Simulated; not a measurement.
## Molecular dynamics of SiW8C8F2

The input (input.yaml):

```yaml
crystal:
  lattice:
    - [5.8006, 0.0, 0.0]
    - [-2.9003, 5.023467, 0.0]
    - [0.0, 0.0, 19.24665]
  atoms:
    - { symbol: W, position: [0.0, 0.0, 0.0519571] }
    - { symbol: C, position: [0.3333333, 0.1666667, 0.125505] }
    - { symbol: W, position: [0.0, 0.0, 0.1990528] }
    - { symbol: C, position: [0.3333333, 0.1666667, 0.2726007] }
    - { symbol: W, position: [0.0, 0.5, 0.0519571] }
    - { symbol: C, position: [0.3333333, 0.6666667, 0.125505] }
    - { symbol: W, position: [0.0, 0.5, 0.1990528] }
    - { symbol: C, position: [0.3333333, 0.6666667, 0.2726007] }
    - { symbol: W, position: [0.5, 0.0, 0.0519571] }
    - { symbol: C, position: [0.8333333, 0.1666667, 0.125505] }
    - { symbol: W, position: [0.5, 0.0, 0.1990528] }
    - { symbol: C, position: [0.8333333, 0.1666667, 0.2726007] }
    - { symbol: W, position: [0.5, 0.5, 0.0519571] }
    - { symbol: C, position: [0.8333333, 0.6666667, 0.125505] }
    - { symbol: W, position: [0.5, 0.5, 0.1990528] }
    - { symbol: C, position: [0.8333333, 0.6666667, 0.2726007] }
    - { symbol: Si, position: [0.8358803, 0.6694757, 0.4753442] }
    - { symbol: F, position: [0.5973693, 0.6238508, 0.5249113] }
    - { symbol: F, position: [1.0743913, 0.7151007, 0.5249113] }
basis:
  ecutwfc: 420.0
kpoints:
  mp_grid: { grid: [2, 2, 1] }
hamiltonian:
  xc: pbe
  pseudopotentials: { kind: paw, paw: { folder: soft_1 } }
scf:
  occupations: { method: fermi_dirac, width: 0.05 }
  lower_state_search: "off"
md:
  timestep: 1
  n_steps: 500
  ensemble: nve
  initial_velocities: zero
  seed: 885764
  initial_site_velocities:
    - { site: 16, velocity: [0.0, 0.0, -0.005404] }
    - { site: 17, velocity: [0.0, 0.0, -0.005404] }
    - { site: 18, velocity: [0.0, 0.0, -0.005404] }
  constraints: [{ sites: [0, 4, 8, 12] }]
```

Command:

```bash
$ dft run input.yaml --threads 2 --pin off --max-ram 5120MiB --backend cpu --events-out ev --progress --plain --runs-dir out
```

It starts from an unrelaxed structure (largest force component 5.37 eV/Å).

Output, in part (step lines):

```
md step     0: t =     0.00 fs  T =    51.6 K  F+E_penalty+E_count = -87330.07257045 eV  E_kin = 0.100005 eV  conserved = -87329.97256555 eV  (17 SCF iters)
md step     1: t =     1.00 fs  T =    72.0 K  F+E_penalty+E_count = -87330.11216142 eV  E_kin = 0.139599 eV  conserved = -87329.97256238 eV  (8 SCF iters)
md step     2: t =     2.00 fs  T =   132.6 K  F+E_penalty+E_count = -87330.22975077 eV  E_kin = 0.257160 eV  conserved = -87329.97259064 eV  (8 SCF iters)
md step     3: t =     3.00 fs  T =   233.1 K  F+E_penalty+E_count = -87330.42476744 eV  E_kin = 0.451955 eV  conserved = -87329.97281234 eV  (9 SCF iters)
md step     4: t =     4.00 fs  T =   371.5 K  F+E_penalty+E_count = -87330.69379926 eV  E_kin = 0.720338 eV  conserved = -87329.97346094 eV  (9 SCF iters)
md step     5: t =     5.00 fs  T =   543.2 K  F+E_penalty+E_count = -87331.02763567 eV  E_kin = 1.053133 eV  conserved = -87329.97450268 eV  (6 SCF iters)
md step     6: t =     6.00 fs  T =   740.3 K  F+E_penalty+E_count = -87331.41117636 eV  E_kin = 1.435438 eV  conserved = -87329.97573852 eV  (6 SCF iters)
md step     7: t =     7.00 fs  T =   953.4 K  F+E_penalty+E_count = -87331.82561629 eV  E_kin = 1.848470 eV  conserved = -87329.97714628 eV  (6 SCF iters)
[... lines left out ...]
md step   500: t =   500.00 fs  T =  2082.2 K  F+E_penalty+E_count = -87334.01509773 eV  E_kin = 4.037172 eV  conserved = -87329.97792577 eV  (8 SCF iters)
```

The steps, from the saved trajectory:

```
time (fs)  T (K)  potential energy less start (eV)  conserved less start (meV/atom)
        0     52                             0.000                             0.00
       16   1655                            -3.121                            -0.66
       32   1424                            -2.672                            -0.58
       48    258                            -0.402                            -0.05
       64   1615                            -3.043                            -0.62
       80   1219                            -2.273                            -0.50
       96    686                            -1.233                            -0.18
      112   1079                            -2.001                            -0.41
      128   1559                            -2.934                            -0.62
      144    692                            -1.245                            -0.17
      160    759                            -1.376                            -0.24
      176   1888                            -3.574                            -0.66
      192    388                            -0.651                             0.01
      208   1199                            -2.230                            -0.24
      224   1913                            -3.617                            -0.44
      240   1145                            -2.120                             0.04
      256   1848                            -3.489                            -0.29
      272   2046                            -3.882                            -0.78
      288   1196                            -2.225                            -0.39
      304   1082                            -2.004                            -0.30
      320   2127                            -4.037                            -0.71
      336   1673                            -3.151                            -0.34
      352   1330                            -2.484                            -0.25
      368   2026                            -3.838                            -0.47
      384   1043                            -1.924                            -0.14
      400   1312                            -2.450                            -0.33
      416   2171                            -4.121                            -0.59
      432   1384                            -2.592                            -0.42
      448   2009                            -3.807                            -0.57
      464   1960                            -3.712                            -0.65
      480   1094                            -2.024                            -0.12
      496   2084                            -3.948                            -0.38
```

The run went to its last step. The conserved energy stayed within 0.85 meV per atom of its start (net change -0.28 meV per atom), so the integration is sound. A run of 0.5 ps of so small a system gives no equilibrium averages. Limits of this set-up: coarse k mesh, thin slab, slab without dipole correction, no dispersion correction for a molecule that may bind weakly.

Mean squared displacements from the first frame to the last: W 0.02 Å², C 0.04 Å², Si 8.18 Å², F 7.50 Å².

Last frame:

```xyz
19
Lattice="5.8006 0.0000 0.0000 -2.9003 5.0235 0.0000 0.0000 0.0000 19.2466" Properties=species:S:1:pos:R:3
W 0.000 0.000 1.000
C 1.450 0.799 2.351
W 0.023 -0.021 3.977
C 1.518 0.827 4.955
W -1.450 2.512 1.000
C -0.054 3.421 2.352
W -1.377 2.454 3.988
C 0.061 3.298 4.920
W 2.900 0.000 1.000
C 4.408 0.835 2.466
W 2.933 -0.004 4.040
C 4.448 0.692 5.391
W 1.450 2.512 1.000
C 2.925 3.329 2.519
W 1.412 2.464 4.000
C 2.866 3.437 5.441
Si 2.594 4.713 6.646
F 1.569 3.841 7.634
F 4.108 4.928 7.533
```

The run took 44 min on 2 threads of Arm Neoverse V1 (shared host), peak memory 1.2 GiB.
